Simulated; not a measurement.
# ReOs: from a guess to a relaxed structure, part 3 of 3

The task: take a trial cell of ReOs to zero force and stress.

DFT PBE, scalar-relativistic, plane waves, PAW.

## Step 6: A run with other settings

File input.yaml:

```yaml
crystal:
  lattice:
    - [3.2599138872, 0.0, 0.0]
    - [0.0, 3.2599138872, 0.0]
    - [0.0, 0.0, 5.638899754]
  atoms:
    - { symbol: Re, position: [0.0, 0.5, 0.3680550654] }
    - { symbol: Re, position: [0.5, 0.0, 0.6319449346] }
    - { symbol: Os, position: [0.0, 0.5, 0.8806454506], spin: 0.38 }
    - { symbol: Os, position: [0.5, 0.0, 0.1193545494], spin: 0.38 }
basis:
  ecutwfc: 420
kpoints:
  mp_grid: { grid: [14, 14, 8] }
hamiltonian:
  xc: pbe
scf:
  occupations: { method: gaussian, width: 0.1 }
  max_iter: 5
output:
  forces: true
  eigenvalues: true
  stress: true
magnetization:
  spin_polarized: true
```

On the command line:

```
dft run input.yaml --threads 1 --pin off --max-ram 2560MiB --backend cpu --events-out ev --progress --plain --runs-dir out
```

Standard output:

```text
Warning: RAYON_NUM_THREADS=1 ignored (pool sized by the plan → 1); use --threads N
Engine: dft, x86_64-unknown-linux-gnu
Pseudopotentials: kind: paw
Pseudopotential: Re, paw, valence charge 15, recommended cutoff 420 eV (normal), Re.paw
Pseudopotential: Os, paw, valence charge 16, recommended cutoff 420 eV (normal), Os.paw
Functional definition: PBE
  parameter kappa = 0.804
  parameter beta = 0.06672455060314922
  exchange = pbe_x(kappa = kappa, mu = beta*pi^2/3)
  correlation = pbe_c(beta = beta)
Crystal: 4 atoms, lattice volume = 59.925 Å³
Basis set: ecut = 420 eV, 1195 PW (Γ), exchange–correlation on 48×48×80 points (8 copies of the dense FFT grid, shifted against one another)
Bands: 38, of which v1, the nominal top of the filled ones, is band 31 counted from 1 (30 counted from 0)
Symmetry: 16 space group operations
Space group: P4/nmm (ITA 129), of the structure as read, at distance tolerance 3.9e-5 Å
Magnetic group: BNS 129.411 (UNI 1071), of the structure as read, at distance tolerance 3.9e-5 Å
k-points: 180 of 1568
Non-local potential: Re, projectors of the file, l = 0: 3, l = 1: 2, l = 2: 2, l = 3: 1
Non-local potential: Os, projectors of the file, l = 0: 3, l = 1: 2, l = 2: 2, l = 3: 1
PAW form: soft (Blöchl's): semilocal exchange-correlation on the pseudo side does not see the compensation charge
PAW one-centre angular grid: Re, 590 points (default); XC on 64 Gauss nodes
PAW one-centre angular grid: Os, 590 points (default); XC on 64 Gauss nodes
Initial density: superposition of atomic densities (chi_scale 0.1, normalization cell)
Starting moments: Σ|m| = 0.76 μB on 2 of 4 sites
Initial wavefunctions: pseudopotential atomic-orbital guess
Functional: x = pbe(κ = 0.804, μ = 0.2195149727645171), c = pbe(β = 0.06672455060314922)
SCF iter   1: F=—  HF=-44503.971895 eV  |F-HF|=—  |Δ(HF+E_count)|=         —  Δρ=3.72e-2 (↑3.72e-2 ↓3.05e-2)  dr2=2.23e0  dr2_m=4.10e-2  M=0.184 μB ∫|m|=0.219 μB  β_m=0.30  ethr=3.10e-3  ⟨swp⟩=5.0  Hψ=43363  notcnv=0
Mixer restart at iter 1: flushing history
preconditioner: auto → Kerker (q_TF=auto, 2.744 Å⁻¹)  [metal: Δε(μ)=0.001 eV  Ē_g=5.759 eV  σ=0.100 eV  W_gap=0.00  n_scr=20 (ndim 8)  ℏωp=26.3 eV  f_vac=0.000  D(μ)=4.43/eV (n_scr^D=46)]
spin=Collinear: Kerker preconditioning applied to the charge; magnetization (m = ρ↑ − ρ↓) channel mixes plain (no charge-response kernel on spin).
SCF iter   2: F=—  HF=-44503.344334 eV  |F-HF|=—  |Δ(HF+E_count)|=   6.28e-1  Δρ=2.57e-2 (↑2.57e-2 ↓2.29e-2)  dr2=1.07e0  dr2_m=1.79e-2  M=0.212 μB ∫|m|=0.242 μB  β_m=0.64  ethr=3.10e-3  ⟨swp⟩=2.0  Hψ=18258  notcnv=0  defer=443
SCF iter   3: F=—  HF=-44503.197634 eV  |F-HF|=—  |Δ(HF+E_count)|=   1.47e-1  Δρ=6.22e-3 (↑6.22e-3 ↓5.38e-3)  dr2=1.19e-1  dr2_m=3.48e-3  M=0.336 μB ∫|m|=0.365 μB  β_m=0.82  ethr=1.73e-3  ⟨swp⟩=5.5  Hψ=86417  notcnv=0
SCF iter   4: F=—  HF=-44503.212878 eV  |F-HF|=—  |Δ(HF+E_count)|=   1.52e-2  Δρ=2.11e-3 (↑1.87e-3 ↓2.11e-3)  dr2=3.04e-3  dr2_m=1.50e-3  M=0.422 μB ∫|m|=0.463 μB  β_m=0.91  ethr=1.93e-4  ⟨swp⟩=4.8  Hψ=75214  notcnv=0
SCF iter   5: F=—  HF=-44503.213478 eV  |F-HF|=—  |Δ(HF+E_count)|=   6.00e-4  Δρ=9.38e-4 (↑9.38e-4 ↓7.53e-4)  dr2=6.41e-5  dr2_m=3.76e-4  M=0.474 μB ∫|m|=0.529 μB  β_m=0.95  ethr=4.91e-6  ⟨swp⟩=3.9  Hψ=70990  notcnv=0
Error: did not converge after 5 iterations: magnetization_residual = 3.76e-4 (threshold 1.00e-7), under the density mixer `msr1`, which `scf.mixing.algorithm: auto` chose by the deck's other keys (type `scf.mixing.algorithm: msr1` to keep it); raise `scf.max_iter`, which need not help a stalled SCF, or adjust the mixing (`scf.mixing`) or, under a smearing, its width (`scf.occupations.width`, in either direction: another width is another result); this SCF holds its density and magnetisation to the symmetry operations that it keeps, and cannot end on a state that breaks one of them: if the state sought breaks one, re-run with `crystal.symmetry.detect: false`, without `crystal.symmetry.time_reversal: true`, on a non-collinear deck whose state breaks time reversal, with `crystal.symmetry.time_reversal: false` beside it (there exact exchange or a DFT+U term alone can polarise the run; a magnetic state wants starting moments), where the deck allows it (that run may end on another state, and need not converge either); the iterations of this SCF solved its open shells (`scf.mixing.spin_hold`): under `scf.lower_state_search: off` none does, but the run then seeks no lower state either and can end higher; this run sums exchange and correlation on more points than the dense box has (`basis.xc_grid`), where a deck that converges on the dense box may not converge: try another level (where the key is left out runs that use forces, runs that use the stress, dielectric runs by a finite field, finite-displacement phonons, runs of phonons.displacement_patterns under a GGA or a meta-GGA, phonons by method: dfpt, dielectric runs by the response, runs on support functions, runs on PAW files under a meta-GGA or a hybrid on one, runs at kind: all_electron or under a hybrid on a GGA, runs under a text's formulas of a gradient, and runs on PAW files that evaluate rPW86 or Becke's exchange or LYP's correlation can take a finer level, which can go by the root key accuracy; a number is taken as typed), or, where it is served, `1`, the dense box, on which forces and the stress change with where the atoms sit on the grid; a lower level also moves a field's Born charges, by the response (dielectric, § Limitations, in the input reference) or by a finite field; under a meta-GGA, try another mixer (`scf.mixing.algorithm: anderson` or `broyden`); mind that the stability of the state on which such a run converges can go unchecked at the default of `scf.lower_state_search`; see `basis.xc_grid`, Limitations — the other mixer that `auto` picks from is left to try (`scf.mixing.algorithm: broyden`); it can need more iterations, either can converge an SCF that the other leaves open, and the two can end on different states; the input reference at `scf.mixing.algorithm` says more, and from which start to try it
```

Wall time 32 s (1 thread of AMD EPYC 7R13 (Zen 3), shared host); peak memory 0.74 GiB.

Convergence of the two runs. The quantity is the density residual dr2, in eV.

```
cycle  this run   step 5
    1      2.23     2.18
    2      1.07     1.06
    3     0.119    0.106
    4   0.00304  0.00243
    5    6.4e-5   3.4e-4
    6         -   2.3e-5
    7         -   2.3e-6
    8         -   3.6e-7
    9         -   4.9e-8
   10         -   4.5e-9
   11         -  2.9e-10
```

## Step 7: Why it ended so

No self-consistency after 5 cycles. The density residual dr2 fell from 2.23 to 6.4e-5 eV (threshold 1.0e-7) and was still falling. The test that failed last is that of the magnetization residual, at 3.8e-4. Its numbers are not properties of the system.

The suspect setting: scf.max_iter is 5. The limit on iterations ended the loop before it was done.

What to do: delete scf.max_iter (the default then holds).

## Step 8: Outcome

The summary covers parts 1 to 3. Changes of volume or cell count from the first structure of part 1.

| quantity | value |
| --- | --- |
| symmetry at the end (tolerance 0.05 Å) | space group P4/nmm (No. 129) |
| conventional cell | a = 3.260 Å, b = 3.260 Å, c = 5.639 Å, α = 90.00°, β = 90.00°, γ = 90.00° |
| volume | 14.98 Å³/atom |
| energy over the elements | +0.51 eV/atom |
| gap on the mesh | none (metal) |
| total moment | 0.51 μB/cell |

What this shows: The space group P4/nmm (No. 129) is kept, and the volume per atom shrinks by 9.7 % from the first guess. The formation energy is positive, so the separate elements lie lower. No finished test with a distortion of lower symmetry is shown, so the end may be a saddle point. Spin-orbit coupling is left out for Os, Re. Other magnetic orders were not searched.
